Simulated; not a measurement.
# P2C3: a trial structure relaxed, part 2 of 4

The task: take a trial cell of P2C3 to zero force and stress.

DFT PBE, scalar-relativistic, plane waves, PAW. Earlier steps stand in the parts before.

**4. Coarse relaxation**

File input.yaml:

```yaml
crystal:
  lattice:
    - [4.05532739, 0.0, 0.0]
    - [-2.0276637, 3.51201654, 0.0]
    - [0.0, 0.0, 5.03000171]
  atoms:
    - { symbol: P, position: [0.0, 0.0, 0.0] }
    - { symbol: P, position: [0.33333333, 0.66666667, 0.5] }
    - { symbol: C, position: [0.66666667, 0.33333333, 0.24226978] }
    - { symbol: C, position: [0.66666667, 0.33333333, 0.75773022] }
    - { symbol: C, position: [0.0, 0.0, 0.5] }
basis:
  ecutwfc: 420
kpoints:
  mp_grid: { grid: [6, 6, 4] }
hamiltonian:
  xc: pbe
scf:
  occupations: { method: gaussian, width: 0.1 }
  lower_state_search: "off"
output:
  forces: true
  stress: true
  eigenvalues: true
relax:
  adjacent_minimum: "off"
  f_tol: 0.04
  max_steps: 70
  cell: { stress_tol: 0.4 }
```

The run is started by

```bash
$ dft run input.yaml --threads 1 --pin off --max-ram 2560MiB --backend cpu --events-out ev --progress --plain --runs-dir out
```

The log of the run:

```text
Warning: RAYON_NUM_THREADS=1 ignored (pool sized by the plan → 1); use --threads N
Engine: dft, x86_64-unknown-linux-gnu
Pseudopotentials: kind: paw
Pseudopotential: P, paw, valence charge 5, recommended cutoff 420 eV (normal), P.paw
Pseudopotential: C, paw, valence charge 4, recommended cutoff 420 eV (normal), C.paw
Functional definition: PBE
  parameter kappa = 0.804
  parameter beta = 0.06672455060314922
  exchange = pbe_x(kappa = kappa, mu = beta*pi^2/3)
  correlation = pbe_c(beta = beta)
Crystal: 5 atoms, lattice volume = 71.639 Å³
Basis set: ecut = 420 eV, 1397 PW (Γ), exchange–correlation on 60×60×72 points (8 copies of the dense FFT grid, shifted against one another)
Bands: 16, of which v1, the nominal top of the filled ones, is band 11 counted from 1 (10 counted from 0)
Symmetry: 12 space group operations
Space group: P-6m2 (ITA 187), of the structure as read, at distance tolerance 4.2e-5 Å
k-points: 21 of 144 (time reversal used)
Non-local potential: P, projectors of the file, l = 0: 2, l = 1: 2, l = 2: 2
Non-local potential: C, projectors of the file, l = 0: 2, l = 1: 2, l = 2: 1
PAW form: soft (Blöchl's): semilocal exchange-correlation on the pseudo side does not see the compensation charge
PAW one-centre angular grid: P, 110 points (default); XC on 64 Gauss nodes
PAW one-centre angular grid: C, 110 points (default); XC on 64 Gauss nodes
Initial density: superposition of atomic densities (neutral atoms: chi_scale 0, normalization atom), corrected by the library's trained network
Initial wavefunctions: pseudopotential atomic-orbital guess
Functional: x = pbe(κ = 0.804, μ = 0.2195149727645171), c = pbe(β = 0.06672455060314922)
SCF iter   1: F=—  HF=-2248.323657 eV  |F-HF|=—  |Δ(HF+E_count)|=         —  Δρ=6.13e-3  dr2=3.37e-2  ethr=1.77e-3  ⟨swp⟩=6.6  Hψ=1936  notcnv=0
preconditioner: auto → Kerker (q_TF=auto, 2.241 Å⁻¹)  [metal: Δε(μ)=0.062 eV  Ē_g=7.226 eV  σ=0.100 eV  W_gap=0.33  n_scr=20 (ndim 8)  ℏωp=20.6 eV  f_vac=0.000  D(μ)=4.38/eV (n_scr^D=40)]
SCF iter   2: F=—  HF=-2248.318103 eV  |F-HF|=—  |Δ(HF+E_count)|=   5.55e-3  Δρ=3.26e-3  dr2=9.18e-3  ethr=1.53e-4  ⟨swp⟩=1.7  Hψ=548  notcnv=0
SCF iter   3: F=—  HF=-2248.317006 eV  |F-HF|=—  |Δ(HF+E_count)|=   1.10e-3  Δρ=3.91e-4  dr2=1.42e-4  ethr=4.17e-5  ⟨swp⟩=2.4  Hψ=452  notcnv=0
SCF iter   4: F=—  HF=-2248.317002 eV  |F-HF|=—  |Δ(HF+E_count)|=   4.03e-6  Δρ=1.07e-4  dr2=1.11e-5  ethr=6.46e-7  ⟨swp⟩=2.7  Hψ=562  notcnv=0
SCF iter   5: F=—  HF=-2248.317014 eV  |F-HF|=—  |Δ(HF+E_count)|=   1.19e-5  Δρ=3.15e-5  dr2=1.75e-6  ethr=5.05e-8  ⟨swp⟩=2.5  Hψ=577  notcnv=0
SCF iter   6: F=—  HF=-2248.317015 eV  |F-HF|=—  |Δ(HF+E_count)|=   7.59e-7  Δρ=9.84e-6  dr2=1.06e-7  ethr=7.97e-9  ⟨swp⟩=2.5  Hψ=519  notcnv=0
SCF iter   7: F=-2248.317015 eV  HF=-2248.317015 eV  |F-HF|=9.84e-10  |Δ(HF+E_count)|=   9.15e-8  Δρ=1.64e-6  dr2=2.87e-9  ethr=4.55e-10  ⟨swp⟩=8.0  Hψ=1651  notcnv=0
SCF 1 converged in 7 iterations: F = -2248.317015 eV  dr2 = 2.87e-9
relax step   1: F+E_penalty+E_count = -2248.31701468 eV  Δ(F+E_penalty+E_count) = +0.000e0 eV  max|allowed force component| = 9.605e-1 eV/Å  Δτ_max = 0.0000 Å  P = -22.343 GPa  Ω = 71.639 Å³  (7 SCF iters, dr2 threshold 1.00e-7 eV, accepted)
Crystal: 5 atoms, lattice volume = 62.110 Å³
Basis set: ecut = 420 eV, 1229 PW (Γ), exchange–correlation on 60×60×72 points (8 copies of the dense FFT grid, shifted against one another)
Initial density: handed on by an earlier stage of this run
Initial wavefunctions: those handed on with the density
iter 1 solved again at ethr=1.25e-3 eV; its pass at ethr=3.10e-3 eV (dr2=2.76e-1 eV) is discarded
SCF iter   1: F=—  HF=-2249.829200 eV  |F-HF|=—  |Δ(HF+E_count)|=         —  Δρ=1.70e-2  dr2=2.77e-1  ethr=1.25e-3  ⟨swp⟩=1.0  Hψ=2745  notcnv=0
preconditioner: auto → Kerker (q_TF=auto, 2.295 Å⁻¹)  [metal: Δε(μ)=0.024 eV  Ē_g=7.898 eV  σ=0.100 eV  W_gap=0.14  n_scr=20 (ndim 8)  ℏωp=22.1 eV  f_vac=0.000  D(μ)=4.13/eV (n_scr^D=40)]
SCF iter   2: F=—  HF=-2249.787747 eV  |F-HF|=—  |Δ(HF+E_count)|=   4.15e-2  Δρ=8.12e-3  dr2=6.76e-2  ethr=1.25e-3  ⟨swp⟩=1.0  Hψ=337  notcnv=0
SCF iter   3: F=—  HF=-2249.775883 eV  |F-HF|=—  |Δ(HF+E_count)|=   1.19e-2  Δρ=1.12e-3  dr2=7.91e-4  ethr=3.07e-4  ⟨swp⟩=2.2  Hψ=515  notcnv=0
SCF iter   4: F=—  HF=-2249.775988 eV  |F-HF|=—  |Δ(HF+E_count)|=   1.05e-4  Δρ=2.97e-4  dr2=1.29e-4  ethr=3.59e-6  ⟨swp⟩=2.5  Hψ=580  notcnv=0
SCF iter   5: F=—  HF=-2249.776002 eV  |F-HF|=—  |Δ(HF+E_count)|=   1.39e-5  Δρ=1.12e-4  dr2=1.08e-5  ethr=5.86e-7  ⟨swp⟩=2.7  Hψ=559  notcnv=0
SCF iter   6: F=-2249.776006 eV  HF=-2249.776005 eV  |F-HF|=4.45e-8  |Δ(HF+E_count)|=   3.45e-6  Δρ=1.63e-5  dr2=1.94e-7  ethr=2.27e-9  ⟨swp⟩=5.3  Hψ=1892  notcnv=0
SCF 2 converged in 6 iterations: F = -2249.776006 eV  dr2 = 1.94e-7
relax step   2: F+E_penalty+E_count = -2249.77600552 eV  Δ(F+E_penalty+E_count) = -1.459e0 eV  max|allowed force component| = 1.814e0 eV/Å  Δτ_max = 0.0728 Å  P = -18.730 GPa  Ω = 62.110 Å³  energy of the carried Pulay correction = +1.073e-2 eV  (6 SCF iters, dr2 threshold 5.00e-7 eV, accepted)
Crystal: 5 atoms, lattice volume = 53.783 Å³
Basis set: ecut = 420 eV, 1035 PW (Γ), exchange–correlation on 60×60×72 points (8 copies of the dense FFT grid, shifted against one another)
iter 1 solved again at ethr=2.59e-3 eV; its pass at ethr=3.10e-3 eV (dr2=5.70e-1 eV) is discarded
SCF iter   1: F=—  HF=-2251.630875 eV  |F-HF|=—  |Δ(HF+E_count)|=         —  Δρ=2.98e-2  dr2=5.75e-1  ethr=2.59e-3  ⟨swp⟩=1.0  Hψ=2628  notcnv=0
preconditioner: auto → none  [metal: Δε(μ)=0.052 eV  Ē_g=8.910 eV  σ=0.100 eV  W_gap=0.29  n_scr=8 (ndim 8)  ℏωp=23.7 eV  f_vac=0.000  D(μ)=2.54/eV (n_scr^D=22)]
SCF iter   2: F=—  HF=-2251.514761 eV  |F-HF|=—  |Δ(HF+E_count)|=   1.16e-1  Δρ=9.68e-3  dr2=5.21e-2  ethr=2.59e-3  ⟨swp⟩=2.9  Hψ=593  notcnv=0
SCF iter   3: F=—  HF=-2251.505265 eV  |F-HF|=—  |Δ(HF+E_count)|=   9.50e-3  Δρ=2.24e-3  dr2=1.61e-3  ethr=2.37e-4  ⟨swp⟩=2.1  Hψ=499  notcnv=0
SCF iter   4: F=—  HF=-2251.505226 eV  |F-HF|=—  |Δ(HF+E_count)|=   3.86e-5  Δρ=3.43e-4  dr2=3.24e-5  ethr=7.32e-6  ⟨swp⟩=2.4  Hψ=545  notcnv=0
SCF iter   5: F=—  HF=-2251.505235 eV  |F-HF|=—  |Δ(HF+E_count)|=   9.01e-6  Δρ=8.58e-5  dr2=3.04e-6  ethr=1.47e-7  ⟨swp⟩=2.1  Hψ=526  notcnv=0
SCF iter   6: F=-2251.505236 eV  HF=-2251.505236 eV  |F-HF|=1.25e-7  |Δ(HF+E_count)|=   8.39e-7  Δρ=2.11e-5  dr2=7.45e-8  ethr=2.27e-9  ⟨swp⟩=6.6  Hψ=1660  notcnv=0
SCF 3 converged in 6 iterations: F = -2251.505236 eV  dr2 = 7.45e-8
relax step   3: F+E_penalty+E_count = -2251.50523611 eV  Δ(F+E_penalty+E_count) = -1.729e0 eV  max|allowed force component| = 3.436e0 eV/Å  Δτ_max = 0.1735 Å  P = -12.302 GPa  Ω = 53.783 Å³  energy of the carried Pulay correction = +2.144e-2 eV  (6 SCF iters, dr2 threshold 5.00e-7 eV, accepted)
[... from here on, the SCF cycles and remarks between the steps are left out ...]
relax step   4: F+E_penalty+E_count = -2252.77944909 eV  Δ(F+E_penalty+E_count) = -1.274e0 eV  max|allowed force component| = 1.186e0 eV/Å  Δτ_max = 0.1947 Å  P = +10.986 GPa  Ω = 48.120 Å³  energy of the carried Pulay correction = +2.958e-2 eV  (6 SCF iters, dr2 threshold 5.00e-7 eV, accepted)
relax step   5: F+E_penalty+E_count = -2251.25135742 eV  Δ(F+E_penalty+E_count) = +1.528e0 eV  max|allowed force component| = 2.002e1 eV/Å  Δτ_max = 0.1841 Å  P = +28.391 GPa  Ω = 52.776 Å³  energy of the carried Pulay correction = +2.284e-2 eV  (6 SCF iters, dr2 threshold 5.00e-7 eV, rejected (line search))
relax step   6: F+E_penalty+E_count = -2252.94043584 eV  Δ(F+E_penalty+E_count) = -1.610e-1 eV  max|allowed force component| = 1.355e0 eV/Å  Δτ_max = 0.0166 Å  P = +4.534 GPa  Ω = 50.442 Å³  energy of the carried Pulay correction = +2.615e-2 eV  (7 SCF iters, accepted)
relax step   7: F+E_penalty+E_count = -2253.05947414 eV  Δ(F+E_penalty+E_count) = -1.190e-1 eV  max|allowed force component| = 1.738e-1 eV/Å  Δτ_max = 0.0402 Å  P = +3.141 GPa  Ω = 52.302 Å³  energy of the carried Pulay correction = +2.350e-2 eV  (6 SCF iters, dr2 threshold 5.00e-7 eV, accepted)
relax step   8: F+E_penalty+E_count = -2253.11118592 eV  Δ(F+E_penalty+E_count) = -5.171e-2 eV  max|allowed force component| = 5.173e-2 eV/Å  Δτ_max = 0.0279 Å  P = +0.245 GPa  Ω = 54.528 Å³  energy of the carried Pulay correction = +2.043e-2 eV  (6 SCF iters, dr2 threshold 5.00e-7 eV, accepted)
relax step   9: F+E_penalty+E_count = -2253.12945252 eV  Δ(F+E_penalty+E_count) = -1.827e-2 eV  max|allowed force component| = 1.885e-1 eV/Å  Δτ_max = 0.0135 Å  P = -0.029 GPa  Ω = 55.222 Å³  energy of the carried Pulay correction = +1.949e-2 eV  (6 SCF iters, dr2 threshold 5.00e-7 eV, accepted)
relax step  10: F+E_penalty+E_count = -2253.18935970 eV  Δ(F+E_penalty+E_count) = -5.991e-2 eV  max|allowed force component| = 2.237e-1 eV/Å  Δτ_max = 0.0216 Å  P = -0.569 GPa  Ω = 56.147 Å³  energy of the carried Pulay correction = +1.826e-2 eV  (6 SCF iters, dr2 threshold 5.00e-7 eV, accepted)
relax step  11: F+E_penalty+E_count = -2253.33149510 eV  Δ(F+E_penalty+E_count) = -1.421e-1 eV  max|allowed force component| = 1.781e-1 eV/Å  Δτ_max = 0.0267 Å  P = -1.403 GPa  Ω = 56.865 Å³  energy of the carried Pulay correction = +1.731e-2 eV  (6 SCF iters, dr2 threshold 5.00e-7 eV, accepted)
relax step  12: F+E_penalty+E_count = -2253.60579668 eV  Δ(F+E_penalty+E_count) = -2.743e-1 eV  max|allowed force component| = 3.736e-1 eV/Å  Δτ_max = 0.0244 Å  P = -2.671 GPa  Ω = 57.017 Å³  energy of the carried Pulay correction = +1.712e-2 eV  (7 SCF iters, dr2 threshold 5.00e-7 eV, accepted)
relax step  13: F+E_penalty+E_count = -2254.09373661 eV  Δ(F+E_penalty+E_count) = -4.879e-1 eV  max|allowed force component| = 1.772e0 eV/Å  Δτ_max = 0.0145 Å  P = -4.073 GPa  Ω = 56.153 Å³  energy of the carried Pulay correction = +1.825e-2 eV  (6 SCF iters, dr2 threshold 5.00e-7 eV, accepted)
relax step  14: F+E_penalty+E_count = -2254.89723183 eV  Δ(F+E_penalty+E_count) = -8.035e-1 eV  max|allowed force component| = 1.764e0 eV/Å  Δτ_max = 0.0074 Å  P = -3.941 GPa  Ω = 53.991 Å³  energy of the carried Pulay correction = +2.116e-2 eV  (7 SCF iters, dr2 threshold 5.00e-7 eV, accepted)
relax step  15: F+E_penalty+E_count = -2255.52079584 eV  Δ(F+E_penalty+E_count) = -6.236e-1 eV  max|allowed force component| = 6.936e-1 eV/Å  Δτ_max = 0.0621 Å  P = +7.114 GPa  Ω = 48.802 Å³  energy of the carried Pulay correction = +2.856e-2 eV  (7 SCF iters, dr2 threshold 5.00e-7 eV, accepted)
relax step  16: F+E_penalty+E_count = -2255.56728245 eV  Δ(F+E_penalty+E_count) = -4.649e-2 eV  max|allowed force component| = 8.342e-2 eV/Å  Δτ_max = 0.0027 Å  P = -3.777 GPa  Ω = 51.877 Å³  energy of the carried Pulay correction = +2.410e-2 eV  (6 SCF iters, dr2 threshold 5.00e-7 eV, accepted)
relax step  17: F+E_penalty+E_count = -2255.50389921 eV  Δ(F+E_penalty+E_count) = +6.338e-2 eV  max|allowed force component| = 8.943e-1 eV/Å  Δτ_max = 0.0508 Å  P = +3.342 GPa  Ω = 52.277 Å³  energy of the carried Pulay correction = +2.354e-2 eV  (7 SCF iters, dr2 threshold 5.00e-7 eV, rejected (line search))
relax step  18: F+E_penalty+E_count = -2255.53520283 eV  Δ(F+E_penalty+E_count) = +3.208e-2 eV  max|allowed force component| = 7.308e-2 eV/Å  Δτ_max = 0.0401 Å  P = +6.802 GPa  Ω = 48.798 Å³  energy of the carried Pulay correction = +2.857e-2 eV  (8 SCF iters, rejected (line search))
relax step  19: F+E_penalty+E_count = -2255.58070190 eV  Δ(F+E_penalty+E_count) = -1.342e-2 eV  max|allowed force component| = 2.907e-3 eV/Å  Δτ_max = 0.0054 Å  P = +0.852 GPa  Ω = 50.676 Å³  energy of the carried Pulay correction = +2.582e-2 eV  (8 SCF iters, accepted)
relax step  20: F+E_penalty+E_count = -2255.58118212 eV  Δ(F+E_penalty+E_count) = -4.802e-4 eV  max|allowed force component| = 1.247e-3 eV/Å  Δτ_max = 0.0013 Å  P = +0.007 GPa  Ω = 50.857 Å³  energy of the carried Pulay correction = +2.555e-2 eV  (6 SCF iters, dr2 threshold 5.00e-7 eV, accepted)
relax step  21: F+E_penalty+E_count = -2255.79526449 eV  Δ(F+E_penalty+E_count) = -2.141e-1 eV  max|allowed force component| = 3.865e-1 eV/Å  Δτ_max = 0.0000 Å  P = +3.001 GPa  Ω = 50.857 Å³  stress off target by 8.77e0 GPa  SCF on the basis re-selected at this cell (its energy is not comparable with the rows above)  (7 SCF iters)
relax step  22: F+E_penalty+E_count = -2255.85043509 eV  Δ(F+E_penalty+E_count) = -5.517e-2 eV  max|allowed force component| = 1.692e-1 eV/Å  Δτ_max = 0.0017 Å  P = +1.415 GPa  Ω = 52.106 Å³  energy of the carried Pulay correction = -2.881e-3 eV  (6 SCF iters, dr2 threshold 5.00e-7 eV, accepted)
relax step  23: F+E_penalty+E_count = -2255.90194451 eV  Δ(F+E_penalty+E_count) = -5.151e-2 eV  max|allowed force component| = 1.217e-1 eV/Å  Δτ_max = 0.0095 Å  P = +0.206 GPa  Ω = 53.687 Å³  energy of the carried Pulay correction = -6.496e-3 eV  (6 SCF iters, dr2 threshold 5.00e-7 eV, accepted)
relax step  24: F+E_penalty+E_count = -2255.92734121 eV  Δ(F+E_penalty+E_count) = -2.540e-2 eV  max|allowed force component| = 1.772e-1 eV/Å  Δτ_max = 0.0007 Å  P = +1.633 GPa  Ω = 54.682 Å³  energy of the carried Pulay correction = -8.938e-3 eV  (7 SCF iters, dr2 threshold 5.00e-7 eV, accepted)
relax step  25: F+E_penalty+E_count = -2255.93445471 eV  Δ(F+E_penalty+E_count) = -7.113e-3 eV  max|allowed force component| = 2.456e-2 eV/Å  Δτ_max = 0.0206 Å  P = +0.233 GPa  Ω = 55.998 Å³  energy of the carried Pulay correction = -1.167e-2 eV  (6 SCF iters, dr2 threshold 5.00e-7 eV, accepted)
relax step  26: F+E_penalty+E_count = -2255.96733177 eV  Δ(F+E_penalty+E_count) = -3.288e-2 eV  max|allowed force component| = 2.160e-2 eV/Å  Δτ_max = 0.0000 Å  P = +0.830 GPa  Ω = 55.998 Å³  stress off target by 1.62e0 GPa  SCF on the basis re-selected at this cell (its energy is not comparable with the rows above)  (7 SCF iters)
relax step  27: F+E_penalty+E_count = -2255.97639968 eV  Δ(F+E_penalty+E_count) = -9.068e-3 eV  max|allowed force component| = 5.136e-3 eV/Å  Δτ_max = 0.0154 Å  P = +0.481 GPa  Ω = 57.380 Å³  energy of the carried Pulay correction = -2.460e-3 eV  (7 SCF iters, dr2 threshold 5.00e-7 eV, accepted)
relax step  28: F+E_penalty+E_count = -2255.97850234 eV  Δ(F+E_penalty+E_count) = -2.103e-3 eV  max|allowed force component| = 1.019e-2 eV/Å  Δτ_max = 0.0190 Å  P = +0.133 GPa  Ω = 59.151 Å³  energy of the carried Pulay correction = -6.416e-3 eV  (7 SCF iters, dr2 threshold 5.00e-7 eV, accepted)
iter 1 solved again at ethr=1.06e-6 eV; its pass at ethr=3.10e-3 eV (dr2=2.33e-4 eV) is discarded
SCF iter   1: F=—  HF=-2255.987262 eV  |F-HF|=—  |Δ(HF+E_count)|=         —  Δρ=3.33e-4  dr2=1.03e-5  ethr=1.06e-6  ⟨swp⟩=3.6  Hψ=3197  notcnv=0
preconditioner: auto → none  [metal: Δε(μ)=0.035 eV  Ē_g=11.094 eV  σ=0.100 eV  W_gap=0.19  n_scr=4 (ndim 8)  ℏωp=22.6 eV  f_vac=0.000  D(μ)=4.93/eV (n_scr^D=50)]
SCF iter   2: F=—  HF=-2255.987293 eV  |F-HF|=—  |Δ(HF+E_count)|=   3.04e-5  Δρ=1.65e-4  dr2=2.03e-6  ethr=4.67e-8  ⟨swp⟩=2.5  Hψ=558  notcnv=0
SCF iter   3: F=—  HF=-2255.987304 eV  |F-HF|=—  |Δ(HF+E_count)|=   1.10e-5  Δρ=2.98e-5  dr2=2.27e-6  ethr=9.22e-9  ⟨swp⟩=2.0  Hψ=553  notcnv=0
SCF iter   4: F=—  HF=-2255.987304 eV  |F-HF|=—  |Δ(HF+E_count)|=   5.90e-8  Δρ=1.44e-5  dr2=9.67e-8  ethr=9.22e-9  ⟨swp⟩=1.2  Hψ=340  notcnv=0
SCF iter   5: F=—  HF=-2255.987304 eV  |F-HF|=—  |Δ(HF+E_count)|=   8.30e-8  Δρ=2.84e-6  dr2=8.62e-9  ethr=4.40e-10  ⟨swp⟩=2.1  Hψ=481  notcnv=0
SCF iter   6: F=-2255.987304 eV  HF=-2255.987304 eV  |F-HF|=7.49e-10  |Δ(HF+E_count)|=   3.53e-9  Δρ=8.79e-7  dr2=1.15e-9  ethr=1.45e-11  ⟨swp⟩=6.6  Hψ=1526  notcnv=0
SCF 29 converged in 6 iterations: F = -2255.987304 eV  dr2 = 1.15e-9
relax step  29: F+E_penalty+E_count = -2255.98730408 eV  Δ(F+E_penalty+E_count) = -8.802e-3 eV  max|allowed force component| = 4.420e-4 eV/Å  Δτ_max = 0.0000 Å  P = +0.174 GPa  Ω = 59.151 Å³  stress off target by 3.84e-1 GPa  SCF on the basis re-selected at this cell (its energy is not comparable with the rows above)  (6 SCF iters)
basis re-selected at this cell: Δ(F+E_penalty+E_count) = -8.802e-3 eV, ΔP = +0.040 GPa vs the last step (what re-selecting the basis moved, of the pressure what is left beyond the Pulay correction that the steps carried, after the strain that the cell walked since its last selection, with what the two solves' SCF thresholds leave and, on support functions, any second-order correction that the steps lacked; it is no measure of the basis error at this ecutwfc). This SCF's stress stands 3.84e-1 GPa from its target on what of the cell is left free (relax.cell.stress_tol is 4.00e-1 GPa) and its largest allowed force component is 4.42e-4 eV/Å (relax.f_tol is 4.00e-2 eV/Å): within both
SCF converged after 6 iterations
Free energy (F): -2255.987304 eV
Harris-Foulkes:  -2255.987304 eV  (|F-HF|=7.49e-10)
Internal energy: -2255.962674 eV  (E = F + TS)
E sigma→0 (E₀):  -2255.974989 eV
Entropy (-TS):   -0.024630 eV (-4.926 meV/atom)
Fermi energy:    8.512589 eV
--- Per-component energies (eV) ---
  E_band       = 6.257212
  E_kinetic    = 411.156482
  E_local      = -549.138579  (includes V_loc(G=0)·N_el)
  E_nonlocal   = 146.377466
  E_hartree    = 165.820188
  E_xc         = -268.281016
  E_vxc        = -301.615306  (∫ρ·V_xc dr)
  E_paw        = -1433.942554  (= ΣΔE_a)
  E_vpaw       = -32.163522  (= ΣTr[D̂ρ^β])
  E_aug_tail   = 0.000023  (compensation charges beyond the density's cutoff)
  E_ewald      = -727.954684
  E_smearing   = -0.024630  (= −TS)
  E_closure    = -0.000000  (closes the sum)
  Σ components = -2255.987304   (vs F -2255.987304, Δ=0.00e0)
--- Forces (eV/Å), atoms counted from 1 ---
  atom   1  P      0.00000000     0.00000000     0.00000000
  atom   2  P      0.00000000     0.00000000     0.00000000
  atom   3  C     -0.00000000    -0.00000000     0.00044196
  atom   4  C     -0.00000000    -0.00000000    -0.00044196
  atom   5  C     -0.00000000    -0.00000000     0.00000000
  max |Σ_I F_I| component: 5.92e-16 eV/Å
--- Stress (GPa, compression-positive) ---
        0.068804      -0.000000       0.000000
        0.000000       0.068804       0.000000
        0.000000       0.000000       0.384054
  P = ⅓ Tr σ = 0.1739 GPa (1.739 kbar)
--- Band table (eV; the first three rows and the last of 21) ---
  k-point 0: bands = ["-10.9592", "-10.6503", "-3.0214", "1.1819", "2.8363", "2.8363", "4.0662", "5.0889", "5.0889", "9.7347", "10.0545", "10.0545", "10.5640", "11.0356", "11.5901", "11.5901"]
  k-point 1: bands = ["-10.9466", "-10.6653", "-2.9744", "0.9347", "2.8364", "2.8364", "4.4896", "5.0890", "5.0890", "9.6205", "9.8319", "10.0511", "10.0511", "11.5347", "11.6002", "11.6002"]
  k-point 2: bands = ["-10.9325", "-10.6819", "-2.9251", "0.7206", "2.8365", "2.8365", "4.9233", "5.0892", "5.0892", "9.0926", "9.7675", "10.0477", "10.0477", "11.6106", "11.6106", "11.7396"]
  k-point 20: bands = ["-6.6556", "-5.8799", "-4.8369", "-3.9044", "-2.1524", "-0.7917", "1.0939", "3.1120", "5.6595", "5.8976", "6.4665", "7.1273", "12.3349", "13.4026", "14.2818", "14.2839"]
--- Relaxed structure (26 steps of the walk, 23 accepted, 3 SCFs on fresh bases) ---
  F+E_penalty+E_count = -2255.98730408 eV   max|allowed force component| = 4.420e-4 eV/Å   (the final SCF, on the basis selected at the relaxed cell)
  cell:  # Å, volume = 59.1515 Å³
    - [2.933219820271116, 2.0879883276890958e-9, 0.0]
    - [-1.466609911943809, 2.5402428781948174, 0.0]
    - [0.0, 0.0, 7.938633000161005]
  atoms:
    - { symbol: P, position: [-4.218847481995068e-17, 3.700743422310356e-17, 0.0] }
    - { symbol: P, position: [0.33333333333333337, 0.6666666666666669, 0.5] }
    - { symbol: C, position: [0.6666666666666667, 0.33333333333333354, 0.1195810053743418] }
    - { symbol: C, position: [0.6666666666666667, 0.33333333333333354, 0.8804189946256583] }
    - { symbol: C, position: [-4.2188474819950675e-17, 3.7007434223103664e-17, 0.5] }
```

It took 82 s on 1 thread of Intel Xeon at 2.70GHz, shared host; peak memory 0.37 GiB.

Relaxation path:

| step | E - E(step 1) (eV/cell) | largest force component (eV/Å) | pressure (GPa) | volume (Å³) |
| --- | --- | --- | --- | --- |
| 1 | 0.0000 | 0.9605 | -22.34 | 71.64 |
| 2 | -1.4590 | 1.8145 | -18.73 | 62.11 |
| 3 | -3.1882 | 3.4358 | -12.30 | 53.78 |
| 4 | -4.4624 | 1.1863 | 10.99 | 48.12 |
| 5 | -2.9343 | 20.0221 | 28.39 | 52.78 |
| 6 | -4.6234 | 1.3555 | 4.53 | 50.44 |
| 7 | -4.7425 | 0.1738 | 3.14 | 52.30 |
| 8 | -4.7942 | 0.0517 | 0.24 | 54.53 |
| 9 | -4.8124 | 0.1885 | -0.03 | 55.22 |
| 10 | -4.8723 | 0.2237 | -0.57 | 56.15 |
| 11 | -5.0145 | 0.1781 | -1.40 | 56.87 |
| 12 | -5.2888 | 0.3736 | -2.67 | 57.02 |
| 13 | -5.7767 | 1.7720 | -4.07 | 56.15 |
| 14 | -6.5802 | 1.7644 | -3.94 | 53.99 |
| 15 | -7.2038 | 0.6936 | 7.11 | 48.80 |
| 16 | -7.2503 | 0.0834 | -3.78 | 51.88 |
| 17 | -7.1869 | 0.8943 | 3.34 | 52.28 |
| 18 | -7.2182 | 0.0731 | 6.80 | 48.80 |
| 19 | -7.2637 | 0.0029 | 0.85 | 50.68 |
| 20 | -7.2642 | 0.0012 | 0.01 | 50.86 |
| 21 | -7.4782 | 0.3865 | 3.00 | 50.86 |
| 22 | -7.5334 | 0.1692 | 1.42 | 52.11 |
| 23 | -7.5849 | 0.1217 | 0.21 | 53.69 |
| 24 | -7.6103 | 0.1772 | 1.63 | 54.68 |
| 25 | -7.6174 | 0.0246 | 0.23 | 56.00 |
| 26 | -7.6503 | 0.0216 | 0.83 | 56.00 |
| 27 | -7.6594 | 0.0051 | 0.48 | 57.38 |
| 28 | -7.6615 | 0.0102 | 0.13 | 59.15 |
| 29 | -7.6703 | 0.0004 | 0.17 | 59.15 |

Step 1 is the start. Steps 21, 26, 29 each repeat the geometry before them on a plane-wave basis chosen anew, so the energy can jump there without any move. Steps 5, 17, 18 were tried and not accepted.

|  | before | after | change |
| --- | --- | --- | --- |
| a (Å) | 4.055 | 2.933 | -27.7 % |
| b (Å) | 4.055 | 2.933 | -27.7 % |
| c (Å) | 5.030 | 7.939 | +57.8 % |
| volume (Å³/atom) | 14.33 | 11.83 | -17.4 % |
| shortest distance (Å) | 2.341 | 1.693 | -27.7 % |
| space group (0.01 Å) | P-6m2 | P-6m2 | same |

Forces and stress were held to the start's 12 operations: a distortion of lower symmetry was not tested.

(Continued in part 3 of 4.)
